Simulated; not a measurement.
# KCl (database structure): how the settings move a relaxation, part 2 of 3

Question: which choices in the input matter for KCl (database structure)?

Reference level DFT PBE, plane waves, PAW, scalar-relativistic, no spin polarisation. The steps go on from the part before.

## (4) Variant: pseudopotentials.kind nc, pseudopotentials.accuracy standard, ecutrho_ratio 4

Input file input.yaml:

```yaml
crystal:
  lattice:
    - [0.0, 3.11481042, 3.11481042]
    - [3.11481042, 0.0, 3.11481042]
    - [3.11481042, 3.11481042, 0.0]
  atoms:
    - { symbol: K, position: [0.0, 0.0, 0.0] }
    - { symbol: Cl, position: [0.5, 0.5, 0.5] }
  symmetry: { tolerance: 0.0003 }
kpoints:
  mp_grid: { grid: [5, 5, 5], shift: [0, 0, 0] }
magnetization:
  spin_polarized: false
scf:
  occupations: { method: fermi_dirac }
hamiltonian:
  pseudopotentials: { kind: nc, accuracy: standard }
  xc: pbe
basis:
  ecutwfc: 420
  ecutrho_ratio: 4
output:
  forces: true
  stress: true
  eigenvalues: true
relax:
  max_steps: 40
  cell: {}
```

The run is started by

```bash
$ dft run input.yaml --threads 1 --pin off --max-ram 2560MiB --backend cpu --events-out ev --progress --plain --runs-dir out
```

The log of the run:

```text
Warning: basis.ecutwfc = 420 eV is below the records' recommended 1006.821291 eV, and the density's cutoff is lower with it unless basis.ecutrho_ratio is high enough to keep the records' density cutoff: compare with a run at a higher cutoff
Warning: basis.ecutrho_ratio = 4 (ecutrho = 1680 eV) is below the records' recommended 4027.285164 eV
Warning: RAYON_NUM_THREADS=1 ignored (pool sized by the plan → 1); use --threads N
Engine: dft, aarch64-unknown-linux-gnu
Pseudopotentials: kind: nc
Pseudopotential: K, nc, valence charge 9, recommended cutoff 1006.821291 eV (normal), K.nc.paw (PseudoDojo's, or run here from an input of PseudoDojo's; its table is named by hamiltonian.pseudopotentials.accuracy)
Pseudopotential: Cl, nc, valence charge 7, recommended cutoff 789.130201 eV (normal), Cl.nc.paw (PseudoDojo's, or run here from an input of PseudoDojo's; its table is named by hamiltonian.pseudopotentials.accuracy)
Functional definition: PBE
  parameter kappa = 0.804
  parameter beta = 0.06672455060314922
  exchange = pbe_x(kappa = kappa, mu = beta*pi^2/3)
  correlation = pbe_c(beta = beta)
Crystal: 2 atoms, lattice volume = 60.440 Å³
Basis set: ecut = 420 eV, 1243 PW (Γ), exchange–correlation on 60×60×60 points (8 copies of the dense FFT grid, shifted against one another)
Bands: 12, of which v1, the nominal top of the filled ones, is band 8 counted from 1 (7 counted from 0)
Symmetry: 48 space group operations
Space group: Fm-3m (ITA 225), of the structure as read, at distance tolerance 1.2e-3 Å
k-points: 10 of 125
Non-local potential: K, projectors of the file, l = 0: 2, l = 1: 2, l = 2: 2
Non-local potential: Cl, projectors of the file, l = 0: 2, l = 1: 2, l = 2: 2
Initial density: superposition of atomic densities (chi_scale 0.1, normalization cell, long waves kept (reshape's long-wave potential 0.00 eV rms))
Initial wavefunctions: pseudopotential atomic-orbital guess
Functional: x = pbe(κ = 0.804, μ = 0.2195149727645171), c = pbe(β = 0.06672455060314922)
SCF iter   1: F=—  HF=-1267.341220 eV  |F-HF|=—  |Δ(HF+E_count)|=         —  Δρ=4.45e-2  dr2=1.80e0  ethr=3.10e-3  ⟨swp⟩=7.3  Hψ=937  notcnv=0
preconditioner: auto → none  [insulator: Δε(μ)=4.030 eV  Ē_g=15.438 eV  σ=0.100 eV  W_gap=1.00  n_scr=14 (ndim 8)  ℏωp=17.9 eV  f_vac=0.000  D(μ)=0.00/eV (n_scr^D=0)  ε∞_Penn≈2.3]
SCF iter   2: F=—  HF=-1266.606262 eV  |F-HF|=—  |Δ(HF+E_count)|=   7.35e-1  Δρ=1.34e-2  dr2=1.11e-1  ethr=3.10e-3  ⟨swp⟩=3.9  Hψ=371  notcnv=0
SCF iter   3: F=—  HF=-1266.594524 eV  |F-HF|=—  |Δ(HF+E_count)|=   1.17e-2  Δρ=6.44e-3  dr2=1.45e-2  ethr=6.96e-4  ⟨swp⟩=2.0  Hψ=190  notcnv=0
SCF iter   4: F=—  HF=-1266.600310 eV  |F-HF|=—  |Δ(HF+E_count)|=   5.79e-3  Δρ=1.86e-3  dr2=1.82e-3  ethr=9.06e-5  ⟨swp⟩=2.7  Hψ=193  notcnv=0
SCF iter   5: F=—  HF=-1266.601323 eV  |F-HF|=—  |Δ(HF+E_count)|=   1.01e-3  Δρ=2.16e-4  dr2=3.16e-5  ethr=1.14e-5  ⟨swp⟩=2.2  Hψ=196  notcnv=0
SCF iter   6: F=—  HF=-1266.601349 eV  |F-HF|=—  |Δ(HF+E_count)|=   2.64e-5  Δρ=2.04e-5  dr2=2.92e-7  ethr=1.97e-7  ⟨swp⟩=2.2  Hψ=192  notcnv=0
SCF iter   7: F=-1266.601349 eV  HF=-1266.601349 eV  |F-HF|=2.78e-9  |Δ(HF+E_count)|=   1.13e-7  Δρ=3.35e-6  dr2=4.04e-9  ethr=6.25e-10  ⟨swp⟩=9.0  Hψ=785  notcnv=0
SCF 1 converged in 7 iterations: F = -1266.601349 eV  dr2 = 4.04e-9
relax step   1: F+E_penalty+E_count = -1266.60134932 eV  Δ(F+E_penalty+E_count) = +0.000e0 eV  max|allowed force component| = 1.152e-29 eV/Å  Δτ_max = 0.0000 Å  P = +1.500 GPa  Ω = 60.440 Å³  (7 SCF iters, dr2 threshold 1.00e-7 eV, accepted)
Crystal: 2 atoms, lattice volume = 63.090 Å³
Initial density: handed on by an earlier stage of this run
Initial wavefunctions: those handed on with the density
iter 1 solved again at ethr=1.17e-5 eV; its pass at ethr=3.10e-3 eV (dr2=1.87e-3 eV) is discarded
SCF iter   1: F=—  HF=-1266.437902 eV  |F-HF|=—  |Δ(HF+E_count)|=         —  Δρ=1.53e-3  dr2=1.89e-3  ethr=1.17e-5  ⟨swp⟩=1.1  Hψ=974  notcnv=0
preconditioner: auto → none  [insulator: Δε(μ)=5.253 eV  Ē_g=15.454 eV  σ=0.100 eV  W_gap=1.00  n_scr=14 (ndim 8)  ℏωp=17.5 eV  f_vac=0.104  D(μ)=0.00/eV (n_scr^D=0)  ε∞_Penn≈2.3]
SCF iter   2: F=—  HF=-1266.437289 eV  |F-HF|=—  |Δ(HF+E_count)|=   6.14e-4  Δρ=7.09e-4  dr2=1.76e-4  ethr=1.17e-5  ⟨swp⟩=2.1  Hψ=181  notcnv=0
SCF iter   3: F=—  HF=-1266.437283 eV  |F-HF|=—  |Δ(HF+E_count)|=   5.24e-6  Δρ=3.02e-4  dr2=2.53e-5  ethr=1.10e-6  ⟨swp⟩=2.0  Hψ=190  notcnv=0
SCF iter   4: F=—  HF=-1266.437306 eV  |F-HF|=—  |Δ(HF+E_count)|=   2.32e-5  Δρ=5.44e-5  dr2=1.28e-6  ethr=1.58e-7  ⟨swp⟩=2.7  Hψ=183  notcnv=0
SCF iter   5: F=-1266.437308 eV  HF=-1266.437308 eV  |F-HF|=5.86e-8  |Δ(HF+E_count)|=   1.25e-6  Δρ=7.01e-6  dr2=2.67e-8  ethr=1.25e-9  ⟨swp⟩=7.8  Hψ=721  notcnv=0
SCF 2 converged in 5 iterations: F = -1266.437308 eV  dr2 = 2.67e-8
relax step   2: F+E_penalty+E_count = -1266.43730776 eV  Δ(F+E_penalty+E_count) = +1.640e-1 eV  max|allowed force component| = 2.942e-30 eV/Å  Δτ_max = 0.0000 Å  P = -0.308 GPa  Ω = 63.090 Å³  energy of the carried Pulay correction = -1.735e-1 eV  (5 SCF iters, dr2 threshold 2.00e-7 eV, accepted)
Crystal: 2 atoms, lattice volume = 62.622 Å³
iter 1 solved again at ethr=5.08e-7 eV; its pass at ethr=3.10e-3 eV (dr2=8.12e-5 eV) is discarded
SCF iter   1: F=—  HF=-1266.467915 eV  |F-HF|=—  |Δ(HF+E_count)|=         —  Δρ=2.66e-4  dr2=5.71e-5  ethr=5.08e-7  ⟨swp⟩=2.0  Hψ=966  notcnv=0
preconditioner: auto → none  [insulator: Δε(μ)=5.217 eV  Ē_g=15.465 eV  σ=0.100 eV  W_gap=1.00  n_scr=14 (ndim 8)  ℏωp=17.6 eV  f_vac=0.081  D(μ)=0.00/eV (n_scr^D=0)  ε∞_Penn≈2.3]
SCF iter   2: F=—  HF=-1266.467852 eV  |F-HF|=—  |Δ(HF+E_count)|=   6.23e-5  Δρ=1.23e-4  dr2=5.19e-6  ethr=3.57e-7  ⟨swp⟩=2.0  Hψ=179  notcnv=0
SCF iter   3: F=—  HF=-1266.467853 eV  |F-HF|=—  |Δ(HF+E_count)|=   7.02e-7  Δρ=5.24e-5  dr2=7.32e-7  ethr=3.24e-8  ⟨swp⟩=2.0  Hψ=190  notcnv=0
SCF iter   4: F=-1266.467854 eV  HF=-1266.467854 eV  |F-HF|=2.24e-8  |Δ(HF+E_count)|=   5.73e-7  Δρ=9.74e-6  dr2=3.81e-8  ethr=1.25e-9  ⟨swp⟩=7.0  Hψ=685  notcnv=0
SCF 3 converged in 4 iterations: F = -1266.467854 eV  dr2 = 3.81e-8
relax step   3: F+E_penalty+E_count = -1266.46785377 eV  Δ(F+E_penalty+E_count) = -3.055e-2 eV  max|allowed force component| = 3.524e-29 eV/Å  Δτ_max = 0.0000 Å  P = -0.008 GPa  Ω = 62.622 Å³  energy of the carried Pulay correction = -1.434e-1 eV  (4 SCF iters, dr2 threshold 2.00e-7 eV, accepted)
[... from here on, the SCF cycles and remarks between the steps are left out ...]
relax step   4: F+E_penalty+E_count = -1266.62138751 eV  Δ(F+E_penalty+E_count) = -1.535e-1 eV  max|allowed force component| = 3.090e-29 eV/Å  Δτ_max = 0.0000 Å  P = +0.741 GPa  Ω = 62.622 Å³  stress off target by 7.41e-1 GPa  SCF on the basis re-selected at this cell (its energy is not comparable with the rows above)  (6 SCF iters)
relax step   5: F+E_penalty+E_count = -1266.55043131 eV  Δ(F+E_penalty+E_count) = +7.096e-2 eV  max|allowed force component| = 6.672e-30 eV/Å  Δτ_max = 0.0000 Å  P = +0.204 GPa  Ω = 63.777 Å³  energy of the carried Pulay correction = -7.434e-2 eV  (5 SCF iters, dr2 threshold 2.00e-7 eV, accepted)
relax step   6: F+E_penalty+E_count = -1266.52171851 eV  Δ(F+E_penalty+E_count) = +2.871e-2 eV  max|allowed force component| = 3.221e-29 eV/Å  Δτ_max = 0.0000 Å  P = +0.004 GPa  Ω = 64.228 Å³  energy of the carried Pulay correction = -1.033e-1 eV  (4 SCF iters, dr2 threshold 1.04e-7 eV, accepted)
relax step   7: F+E_penalty+E_count = -1266.62039602 eV  Δ(F+E_penalty+E_count) = -9.868e-2 eV  max|allowed force component| = 4.759e-29 eV/Å  Δτ_max = 0.0000 Å  P = +0.270 GPa  Ω = 64.228 Å³  stress off target by 2.70e-1 GPa  SCF on the basis re-selected at this cell (its energy is not comparable with the rows above)  (7 SCF iters)
relax step   8: F+E_penalty+E_count = -1266.58225836 eV  Δ(F+E_penalty+E_count) = +3.814e-2 eV  max|allowed force component| = 3.905e-29 eV/Å  Δτ_max = 0.0000 Å  P = +0.058 GPa  Ω = 64.843 Å³  energy of the carried Pulay correction = -3.876e-2 eV  (4 SCF iters, dr2 threshold 1.82e-7 eV, accepted)
relax step   9: F+E_penalty+E_count = -1266.57119065 eV  Δ(F+E_penalty+E_count) = +1.107e-2 eV  max|allowed force component| = 1.183e-29 eV/Å  Δτ_max = 0.0000 Å  P = -0.001 GPa  Ω = 65.018 Å³  energy of the carried Pulay correction = -4.986e-2 eV  (4 SCF iters, dr2 threshold 8.35e-9 eV, accepted)
relax step  10: F+E_penalty+E_count = -1266.62201486 eV  Δ(F+E_penalty+E_count) = -5.082e-2 eV  max|allowed force component| = 4.232e-30 eV/Å  Δτ_max = 0.0000 Å  P = +0.068 GPa  Ω = 65.018 Å³  stress off target by 6.83e-2 GPa  SCF on the basis re-selected at this cell (its energy is not comparable with the rows above)  (6 SCF iters)
relax step  11: F+E_penalty+E_count = -1266.60935410 eV  Δ(F+E_penalty+E_count) = +1.266e-2 eV  max|allowed force component| = 6.114e-30 eV/Å  Δτ_max = 0.0000 Å  P = +0.010 GPa  Ω = 65.222 Å³  energy of the carried Pulay correction = -1.271e-2 eV  (4 SCF iters, dr2 threshold 1.17e-8 eV, accepted)
iter 1 solved again at ethr=5.80e-7 eV; its pass at ethr=3.10e-3 eV (dr2=9.28e-5 eV) is discarded
SCF iter   1: F=—  HF=-1266.611794 eV  |F-HF|=—  |Δ(HF+E_count)|=         —  Δρ=1.72e-5  dr2=3.74e-8  ethr=5.80e-7  ⟨swp⟩=3.6  Hψ=1272  notcnv=0
eigensolver tolerance schedule: the retry pair's looser diagonalisation over-reported the residual by 2480.99 of it (diagonalisation noise at 0.87 of the residual, at the tolerance the schedule requests for it); recorded, not acted on — ethr = c·dr2/N_el stays at c = 1.0e-1
preconditioner: auto → none  [insulator: Δε(μ)=5.094 eV  Ē_g=15.353 eV  σ=0.100 eV  W_gap=1.00  n_scr=14 (ndim 8)  ℏωp=17.2 eV  f_vac=0.102  D(μ)=0.00/eV (n_scr^D=0)  ε∞_Penn≈2.3]
SCF iter   2: F=—  HF=-1266.611807 eV  |F-HF|=—  |Δ(HF+E_count)|=   1.29e-5  Δρ=7.99e-6  dr2=1.02e-8  ethr=2.34e-10  ⟨swp⟩=2.9  Hψ=236  notcnv=0
SCF iter   3: F=—  HF=-1266.611807 eV  |F-HF|=—  |Δ(HF+E_count)|=   1.30e-8  Δρ=2.74e-6  dr2=2.04e-9  ethr=6.40e-11  ⟨swp⟩=2.0  Hψ=190  notcnv=0
SCF iter   4: F=—  HF=-1266.611807 eV  |F-HF|=—  |Δ(HF+E_count)|=   1.07e-9  Δρ=8.17e-7  dr2=1.57e-10  ethr=1.28e-11  ⟨swp⟩=2.0  Hψ=147  notcnv=0
SCF iter   5: F=-1266.611807 eV  HF=-1266.611807 eV  |F-HF|=2.96e-12  |Δ(HF+E_count)|=  1.87e-10  Δρ=6.32e-8  dr2=4.46e-12  ethr=1.00e-12  ⟨swp⟩=5.9  Hψ=715  notcnv=0
SCF 12 converged in 5 iterations: F = -1266.611807 eV  dr2 = 4.46e-12
relax step  12: F+E_penalty+E_count = -1266.61180715 eV  Δ(F+E_penalty+E_count) = -2.453e-3 eV  max|allowed force component| = 3.911e-30 eV/Å  Δτ_max = 0.0000 Å  P = +0.018 GPa  Ω = 65.222 Å³  stress off target by 1.84e-2 GPa  SCF on the basis re-selected at this cell (its energy is not comparable with the rows above)  (5 SCF iters)
basis re-selected at this cell: Δ(F+E_penalty+E_count) = -2.453e-3 eV, ΔP = +0.009 GPa vs the last step (what re-selecting the basis moved, of the pressure what is left beyond the Pulay correction that the steps carried, after the strain that the cell walked since its last selection, with what the two solves' SCF thresholds leave and, on support functions, any second-order correction that the steps lacked; it is no measure of the basis error at this ecutwfc). This SCF's stress stands 1.84e-2 GPa from its target on what of the cell is left free (relax.cell.stress_tol is 5.00e-2 GPa) and its largest allowed force component is 3.91e-30 eV/Å (relax.f_tol is 1.00e-2 eV/Å): within both
SCF converged after 5 iterations
Free energy (F): -1266.611807 eV
Harris-Foulkes:  -1266.611807 eV  (|F-HF|=2.96e-12)
Internal energy: -1266.611807 eV  (E = F + TS)
E sigma→0 (E₀):  -1266.611807 eV
Fermi energy:    3.335688 eV
--- Per-component energies (eV) ---
  E_band       = -135.647033
  E_kinetic    = 430.335870
  E_local      = -1026.872700  (includes V_loc(G=0)·N_el)
  E_nonlocal   = 176.770904
  E_hartree    = 276.767760
  E_xc         = -297.308326
  E_vxc        = -269.416645  (∫ρ·V_xc dr)
  E_ewald      = -826.305315
  E_smearing   = -0.000000  (= −TS)
  E_closure    = 0.000000  (closes the sum)
  Σ components = -1266.611807   (vs F -1266.611807, Δ=0.00e0)
--- Forces (eV/Å), atoms counted from 1 ---
  atom   1  K     -0.00000000     0.00000000     0.00000000
  atom   2  Cl     0.00000000    -0.00000000     0.00000000
  max |Σ_I F_I| component: 6.90e-30 eV/Å
--- Stress (GPa, compression-positive) ---
        0.018421      -0.000000      -0.000000
       -0.000000       0.018421      -0.000000
       -0.000000      -0.000000       0.018421
  P = ⅓ Tr σ = 0.0184 GPa (0.184 kbar)
--- Band table (eV; the first three rows and the last of 10) ---
  k-point 0: bands = ["-26.2683", "-11.4282", "-10.2420", "-10.2420", "-10.2420", "0.6218", "0.6218", "0.6218", "5.7153", "9.1209", "9.1209", "9.1209"]
  k-point 1: bands = ["-26.3325", "-11.5068", "-10.2452", "-10.2452", "-10.1556", "0.2322", "0.5168", "0.5168", "6.5324", "8.8536", "9.5851", "9.5851"]
  k-point 2: bands = ["-26.2837", "-11.6021", "-10.2497", "-10.2497", "-10.0287", "-0.2701", "0.3606", "0.3606", "7.8551", "9.0109", "10.8372", "10.8372"]
  k-point 9: bands = ["-26.2991", "-11.4697", "-10.3068", "-10.2989", "-10.1473", "-0.0090", "0.2576", "0.2790", "8.2837", "8.7926", "10.0744", "10.9250"]
--- Relaxed structure (8 steps of the walk, 8 accepted, 4 SCFs on fresh bases) ---
  F+E_penalty+E_count = -1266.61180715 eV   max|allowed force component| = 3.911e-30 eV/Å   (the final SCF, on the basis selected at the relaxed cell)
  cell:  # Å, volume = 65.2224 Å³
    - [-2.3279480990163227e-33, 3.194888431533327, 3.194888431533327]
    - [3.194888431533327, -1.5158731782992877e-33, 3.194888431533327]
    - [3.194888431533327, 3.194888431533327, -3.3597609341905296e-33]
  atoms:
    - { symbol: K, position: [-2.254268684663133e-36, 5.1526141365156176e-36, 9.017074739355325e-36] }
    - { symbol: Cl, position: [0.5, 0.5, 0.5] }
```

Run time: 7.6 s. Hardware: 1 thread of Arm Neoverse V1, shared host; peak memory 0.26 GiB.

Total energies don't compare across a change of potentials; the gap on the mesh goes from 5.05 to 5.09 eV and the final volume goes from 64.95 to 65.22 Å³. The cutoff is far under what these potentials recommend, so these values carry a basis error that can be large. Cost: 61 SCF cycles against 26, 7.6 s against 3.5 s.

(Part 2 of 3 ends here.)
